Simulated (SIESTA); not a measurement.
ZrZn in SIESTA: convergence with k mesh

Crystal: ZrZn.

```
CELL_PARAMETERS angstrom
3.32330 0.00000 0.00000
0.00000 3.32330 0.00000
0.00000 0.00000 3.32330
ATOMIC_POSITIONS crystal
Zr 0.50612 0.50016 0.49553
Zn 0.00720 0.97411 0.01207
```

The cell comes from a database or a generator and needn't be the stable form of this composition.

The cell isn't the ideal one: atoms moved at random, drawn with an rms of 0.05 Å.

* Program: SIESTA 5.4.2
* Task: single point
* Functional: PBE
* Potentials or basis: PseudoDojo 0.4 standard (PBE files)
* Basis: DZP (energy shift 0.002 Ry)
* Grid cutoff: 800 Ry
* Energy shift: 0.002 Ry
* k mesh: 2 × 2 × 2
* Occupations: fermi-dirac, width 0.05 eV
* Spin: no spin polarisation

These are the settings of the first run; the series varies k mesh, with any setting tied to it.

Hardware: 1 thread of Arm Neoverse V2, with other jobs on the host.

The values tried are 2 × 2 × 2, 3 × 3 × 3, 4 × 4 × 4, 6 × 6 × 6, 7 × 7 × 7, 8 × 8 × 8, 10 × 10 × 10, loosest first. From which on does the gap on the mesh stay within 0.01 eV of the tightest run that finished?

From 8 × 8 × 8 on.

| k mesh | energy less the tightest run, at zero smearing (meV/atom) | pressure (GPa) | largest force (eV/Å) | gap on the mesh (eV) | SCF cycles | CPU time (s) | peak memory (GiB) |
| --- | --- | --- | --- | --- | --- | --- | --- |
| 2 × 2 × 2 | 101.93 | 0.63 | 0.310 | 0.000 | 11 | 53 | 0.35 |
| 3 × 3 × 3 | -77.51 | -0.37 | 0.522 | 0.912 | 12 | 56 | 0.35 |
| 4 × 4 × 4 | 59.59 | 0.43 | 0.508 | 0.000 | 12 | 58 | 0.35 |
| 6 × 6 × 6 | 0.03 | -0.53 | 0.529 | 0.000 | 11 | 58 | 0.35 |
| 7 × 7 × 7 | -2.26 | -0.44 | 0.520 | 0.265 | 12 | 62 | 0.35 |
| 8 × 8 × 8 | -0.18 | -0.40 | 0.526 | 0.000 | 11 | 63 | 0.35 |
| 10 × 10 × 10 | 0.00 | -0.43 | 0.524 | 0.000 | 12 | 78 | 0.35 |

Against the tightest run, the energy stays within 1 meV/atom from 8 × 8 × 8 on; the pressure stays within 0.1 GPa from 7 × 7 × 7 on; the largest force stays within 0.005 eV/Å from 7 × 7 × 7 on. Meshes of other sizes hit other points, so gaps and Fermi surfaces needn't settle smoothly. The tightest run that finished is the yardstick and may itself not be fully converged.

Caveat, for the tightest run too: semicore shells carry a single zeta, which can move pressures by several GPa and volumes by a few percent; the valence orbitals were made in a potential fitted to the semicore shell under them, which widens gaps by tenths of an eV or more; the basis of atomic orbitals isn't converged, which shifts pressures, moduli and gaps.
